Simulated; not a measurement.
# CH₄FO₂Si radical: single points with varied inputs

How do the results and run time of CH₄FO₂Si radical respond when the settings are drawn wide?

Program: an electronic-structure code, Gaussian basis. Level of theory: the settings change from run to run. These are calculated values, not measurements.

## (1) The relaxed structure

An earlier PBE0-D4 in a triple-zeta def2 set relaxation fixed the geometry.

SMILES `CO[SiH]([O])F`, 9 atoms, charge 0, spin multiplicity 2.

Atoms are counted from 1 here; the program's logs count them from 0.

Bond lengths: C1–O2 1.414 Å, C1–H6 1.093 Å, C1–H7 1.093 Å, C1–H8 1.090 Å, O2–Si3 1.611 Å, Si3–O4 1.650 Å, Si3–F5 1.590 Å, Si3–H9 1.479 Å. Angles: O2–C1–H6 110.2°, O2–C1–H7 111.6°, O2–C1–H8 108.0°, H6–C1–H7 109.1°, H6–C1–H8 108.8°, H7–C1–H8 109.0°, C1–O2–Si3 128.1°, O2–Si3–O4 109.3°, O2–Si3–F5 108.3°, O2–Si3–H9 116.3°, O4–Si3–F5 112.8°, O4–Si3–H9 101.9°, F5–Si3–H9 108.3°.

Geometry (Å):

```xyz
9

C     0.4190    1.0933    0.7924
O    -0.0548   -0.2347    0.6799
Si   -0.3556   -1.0735   -0.6627
O    -1.5510   -2.1711   -0.3645
F    -0.7352   -0.0476   -1.8167
H     1.5121    1.1031    0.8143
H     0.0717    1.7165   -0.0355
H     0.0445    1.5073    1.7291
H     0.7379   -1.9397   -1.1534
```

## (2) r2SCAN0/def2-mTZVPP

This run has restricted open-shell orbitals, atoms shaken by 0.15 Å, density fitting with def2-universal-jkfit.

The input, in.yaml:

```yaml
crystal:
  periodic: [false, false, false]
  atoms:
    - {symbol: C, position_ang: [0.678245, 0.965423, 0.658322]}
    - {symbol: O, position_ang: [-0.088027, -0.293104, 0.634773]}
    - {symbol: Si, position_ang: [-0.537674, -1.480361, -0.516942]}
    - {symbol: O, position_ang: [-1.565161, -2.409126, -0.262690]}
    - {symbol: F, position_ang: [-0.759104, 0.111267, -1.887367]}
    - {symbol: H, position_ang: [1.629738, 1.017677, 0.938113]}
    - {symbol: H, position_ang: [0.013756, 1.753363, 0.121812]}
    - {symbol: H, position_ang: [-0.118956, 1.347175, 1.663057]}
    - {symbol: H, position_ang: [0.602016, -2.112465, -1.247267]}
basis:
  gaussian: {orbitals: def2-mTZVPP, fitting: {mean_field: def2-universal-jkfit}}
magnetization: {spin_polarized: false, initial_magnetization: 1}
hamiltonian: {xc: {name: r2SCAN0}}
output: {forces: true}
```

Started as:

```bash
> dft run in.yaml --threads 4 --pin off --events-out ev --progress --plain --max-ram 10444MiB
```

The log of the run, cut to the lines that bear on the results:

```text
Functional definition: r2SCAN0
  name "r2SCAN0"
  cite "Bursch, Neugebauer, Ehlert & Grimme, J. Chem. Phys. 156, 134105 (2022) doi:10.1063/5.0086040"
  cite "Furness, Kaplan, Ning, Perdew & Sun, J. Phys. Chem. Lett. 11, 8208 (2020) doi:10.1021/acs.jpclett.0c02405"
  cite "Furness, Kaplan, Ning, Perdew & Sun, J. Phys. Chem. Lett. 11, 9248 (2020) doi:10.1021/acs.jpclett.0c03077"
  parent r2scan
[...]
506 factors; integrals over basis functions are off by at most 1.6e0 eV
[...]
mean field -15784.08988528 eV, -580.0546044437 hartree, gradient 1.7e-5 eV, S^2 0.750000; 8 other end points of the search recorded, 0 dependent functions left out
[...]
reference -15784.08989426 eV, -580.0546047738 hartree; 25, 24 occupied and 113, 114 virtual orbitals, 506 factors
Total energy: -15784.08989426 eV, -580.0546047738 hartree
Atom 0 at     0.678245     0.965423     0.658322 Å, force   -11.760718     0.373806     1.566264 eV/Å
Atom 1 at    -0.088027    -0.293104     0.634773 Å, force     2.272913     0.303708    -0.420985 eV/Å
Atom 2 at    -0.537674    -1.480361    -0.516942 Å, force     7.672196    11.653335    -4.494554 eV/Å
Atom 3 at    -1.565161    -2.409126    -0.262690 Å, force    -7.603306    -6.833789     2.052084 eV/Å
Atom 4 at    -0.759104     0.111267    -1.887367 Å, force     0.243937    -3.213984     2.375807 eV/Å
Atom 5 at     1.629738     1.017677     0.938113 Å, force     3.966672    -0.251094     0.581044 eV/Å
Atom 6 at     0.013756     1.753363     0.121812 Å, force     2.368667    -1.416740    -0.356671 eV/Å
Atom 7 at    -0.118956     1.347175     1.663057 Å, force     2.781808    -0.671563    -1.632384 eV/Å
Atom 8 at     0.602016    -2.112465    -1.247267 Å, force     0.057831     0.056321     0.329394 eV/Å
Dipole moment:     0.773360     0.410006     0.747575 e Å
```

Run time: 8.5 s. Hardware: 4 threads of Intel Xeon Platinum 8488C, shared host; peak memory 0.39 GiB.

Largest force 14.658 eV/Å, dipole 5.53 D.

## (3) BLYP/def2-TZVPP

Set apart from the defaults: restricted open-shell orbitals, D3(BJ) with three-body dispersion, relativity set to none.

The input, in.yaml:

```yaml
crystal:
  periodic: [false, false, false]
  atoms:
    - {symbol: C, position_ang: [0.418964, 1.093272, 0.792361]}
    - {symbol: O, position_ang: [-0.054789, -0.234659, 0.679876]}
    - {symbol: Si, position_ang: [-0.355596, -1.073515, -0.662734]}
    - {symbol: O, position_ang: [-1.550998, -2.171059, -0.364489]}
    - {symbol: F, position_ang: [-0.735211, -0.047559, -1.816654]}
    - {symbol: H, position_ang: [1.512063, 1.103083, 0.814295]}
    - {symbol: H, position_ang: [0.071686, 1.716450, -0.035456]}
    - {symbol: H, position_ang: [0.044514, 1.507346, 1.729065]}
    - {symbol: H, position_ang: [0.737868, -1.939659, -1.153365]}
basis:
  gaussian: {orbitals: def2-TZVPP}
magnetization: {spin_polarized: false, initial_magnetization: 1}
hamiltonian: {xc: {name: BLYP}, dispersion: d3bjatm, pseudopotentials: {relativity: none}}
```

Same command.

The log of the run, cut to the lines that bear on the results:

```text
Functional definition: BLYP
  name "BLYP"
  cite "Becke, Phys. Rev. A 38, 3098 (1988) doi:10.1103/PhysRevA.38.3098"
  cite "Lee, Yang & Parr, Phys. Rev. B 37, 785 (1988) doi:10.1103/PhysRevB.37.785"
[...]
1162 factors; their error is unknown
[...]
mean field -15794.72036512 eV, -580.4452673723 hartree, gradient 3.7e-6 eV, S^2 0.750000; 9 other end points of the search recorded, 0 dependent functions left out
reference -15794.72071850 eV, -580.4452803587 hartree; 25, 24 occupied and 197, 198 virtual orbitals, 1162 factors
Total energy: -15795.04877759 eV, -580.4573363079 hartree
```

Run time: 7.5 s. Hardware: 4 threads of Intel Xeon Platinum 8488C, shared host; peak memory 0.62 GiB.

## (4) LC-wPBE/aug-cc-pVDZ

Set apart from the defaults: multiplicity 4, finite nuclei.

Changes to in.yaml since step 3:

```diff
@@ -13,4 +13,4 @@
 basis:
-  gaussian: {orbitals: def2-TZVPP}
-magnetization: {spin_polarized: false, initial_magnetization: 1}
-hamiltonian: {xc: {name: BLYP}, dispersion: d3bjatm, pseudopotentials: {relativity: none}}
+  gaussian: {orbitals: aug-cc-pVDZ, nuclear_model: gaussian}
+magnetization: {spin_polarized: true, initial_magnetization: 3}
+hamiltonian: {xc: {name: LC-wPBE}}
```

The command is unchanged.

The log of the run, cut to the lines that bear on the results:

```text
Functional definition: LC-wPBE
  name "LC-wPBE"
  cite "Vydrov & Scuseria, J. Chem. Phys. 125, 234109 (2006) doi:10.1063/1.2409292"
  cite "Heyd & Scuseria, J. Chem. Phys. 120, 7274 (2004) doi:10.1063/1.1668634"
  cite "Ernzerhof & Perdew, J. Chem. Phys. 109, 3313 (1998) doi:10.1063/1.476928"
  cite "Perdew, Burke & Ernzerhof, Phys. Rev. Lett. 77, 3865 (1996) doi:10.1103/PhysRevLett.77.3865"
  parent pbe
[...]
1341 factors; their error is unknown
666 factors; integrals over basis functions are off by at most 9.7e-6 eV
[...]
mean field -15777.29916796 eV, -579.8050501851 hartree, gradient 1.7e-5 eV, S^2 3.759705; 6 other end points of the search recorded, 0 dependent functions left out
reference -15777.29916798 eV, -579.8050501856 hartree; 26, 23 occupied and 129, 132 virtual orbitals, 1341 factors
Total energy: -15777.29916798 eV, -579.8050501856 hartree
```

It took 9.5 s on 4 threads of Intel Xeon Platinum 8488C, shared host; peak memory 0.67 GiB.

⟨S²⟩ 3.760.

## (5) r2SCANh/6-31++G**

This run has multiplicity 4, D3(BJ) with three-body dispersion, high accuracy.

Changes to in.yaml since step 4:

```diff
@@ -13,4 +13,6 @@
 basis:
-  gaussian: {orbitals: aug-cc-pVDZ, nuclear_model: gaussian}
+  gaussian: {orbitals: "6-31++G**"}
 magnetization: {spin_polarized: true, initial_magnetization: 3}
-hamiltonian: {xc: {name: LC-wPBE}}
+hamiltonian: {xc: {name: r2SCANh}, dispersion: d3bjatm}
+accuracy: high
+output: {forces: true}
```

The command is unchanged.

The log of the run, cut to the lines that bear on the results:

```text
Functional definition: r2SCANh
  name "r2SCANh"
  cite "Bursch, Neugebauer, Ehlert & Grimme, J. Chem. Phys. 156, 134105 (2022) doi:10.1063/5.0086040"
  cite "Furness, Kaplan, Ning, Perdew & Sun, J. Phys. Chem. Lett. 11, 8208 (2020) doi:10.1021/acs.jpclett.0c02405"
  cite "Furness, Kaplan, Ning, Perdew & Sun, J. Phys. Chem. Lett. 11, 9248 (2020) doi:10.1021/acs.jpclett.0c03077"
  parent r2scan
[...]
2574 factors; integrals over basis functions are off by at most 3.2e-9 eV
[...]
mean field -15779.37929015 eV, -579.8814932654 hartree, gradient 2.3e-8 eV, S^2 3.762282; 10 other end points of the search recorded, 0 dependent functions left out
[...]
reference -15779.37930345 eV, -579.8814937543 hartree; 26, 23 occupied and 97, 100 virtual orbitals, 2574 factors
Total energy: -15779.42310506 eV, -579.8831034339 hartree
Atom 0 at     0.418964     1.093272     0.792361 Å, force    -2.114378     0.749399    -0.318336 eV/Å
Atom 1 at    -0.054789    -0.234659     0.679876 Å, force     1.174815     2.241922     3.910139 eV/Å
Atom 2 at    -0.355596    -1.073515    -0.662734 Å, force     0.384884    -0.864634    -3.636071 eV/Å
Atom 3 at    -1.550998    -2.171059    -0.364489 Å, force    -0.319603    -0.247059     0.329721 eV/Å
Atom 4 at    -0.735211    -0.047559    -1.816654 Å, force    -0.494318     0.185855    -0.504585 eV/Å
Atom 5 at     1.512063     1.103083     0.814295 Å, force     0.964127    -0.599153    -0.045687 eV/Å
Atom 6 at     0.071686     1.716450    -0.035456 Å, force     0.250312    -0.281425    -0.428255 eV/Å
Atom 7 at     0.044514     1.507346     1.729065 Å, force     0.086717    -0.382607     0.700084 eV/Å
Atom 8 at     0.737868    -1.939659    -1.153365 Å, force     0.067443    -0.802297    -0.007009 eV/Å
Dipole moment:    -0.081273     0.104797    -0.000705 e Å
```

Wall time 30 s (4 threads of Intel Xeon Platinum 8488C, shared host); peak memory 1.1 GiB.

Largest force 4.658 eV/Å, dipole 0.64 D, ⟨S²⟩ 3.762.

## (6) r2SCANh/x2c-TZVPPall

This run has charge +1, multiplicity 1.

Changes to in.yaml since step 5:

```diff
@@ -13,6 +13,5 @@
 basis:
-  gaussian: {orbitals: "6-31++G**"}
-magnetization: {spin_polarized: true, initial_magnetization: 3}
-hamiltonian: {xc: {name: r2SCANh}, dispersion: d3bjatm}
-accuracy: high
+  gaussian: {orbitals: x2c-TZVPPall}
+total_charge: 1
+hamiltonian: {xc: {name: r2SCANh}}
 output: {forces: true}
```

Same command.

The log of the run, cut to the lines that bear on the results:

```text
Functional definition: r2SCANh
  name "r2SCANh"
  cite "Bursch, Neugebauer, Ehlert & Grimme, J. Chem. Phys. 156, 134105 (2022) doi:10.1063/5.0086040"
  cite "Furness, Kaplan, Ning, Perdew & Sun, J. Phys. Chem. Lett. 11, 8208 (2020) doi:10.1021/acs.jpclett.0c02405"
  cite "Furness, Kaplan, Ning, Perdew & Sun, J. Phys. Chem. Lett. 11, 9248 (2020) doi:10.1021/acs.jpclett.0c03077"
  parent r2scan
[...]
1176 factors; their error is unknown
[...]
mean field -15800.63944835 eV, -580.6627896689 hartree, gradient 1.1e-5 eV, S^2 0.000000; 7 other end points of the search recorded, 0 dependent functions left out
[...]
reference -15800.63945782 eV, -580.6627900168 hartree; 24, 24 occupied and 198, 198 virtual orbitals, 1176 factors
Total energy: -15800.63945782 eV, -580.6627900168 hartree
Relativity: scalar
Atom 0 at     0.418964     1.093272     0.792361 Å, force    -0.823523    -0.149491    -1.271369 eV/Å
Atom 1 at    -0.054789    -0.234659     0.679876 Å, force     1.645160     1.120498     0.784110 eV/Å
Atom 2 at    -0.355596    -1.073515    -0.662734 Å, force    -3.350570     1.459459    -1.165740 eV/Å
Atom 3 at    -1.550998    -2.171059    -0.364489 Å, force     1.104493    -0.323763    -0.662637 eV/Å
Atom 4 at    -0.735211    -0.047559    -1.816654 Å, force     0.483555    -0.761236     0.720609 eV/Å
Atom 5 at     1.512063     1.103083     0.814295 Å, force     0.342451    -0.094867     0.515137 eV/Å
Atom 6 at     0.071686     1.716450    -0.035456 Å, force    -0.029083    -0.182816     0.074606 eV/Å
Atom 7 at     0.044514     1.507346     1.729065 Å, force     0.155595    -0.089692     0.653043 eV/Å
Atom 8 at     0.737868    -1.939659    -1.153365 Å, force     0.471923    -0.978091     0.352241 eV/Å
Dipole moment:     0.715158     0.350194     0.344158 e Å
```

Run time: 11 s. Hardware: 4 threads of Intel Xeon Platinum 8488C, shared host; peak memory 0.67 GiB.

Largest force 3.836 eV/Å.

[end of part 1 of 2]
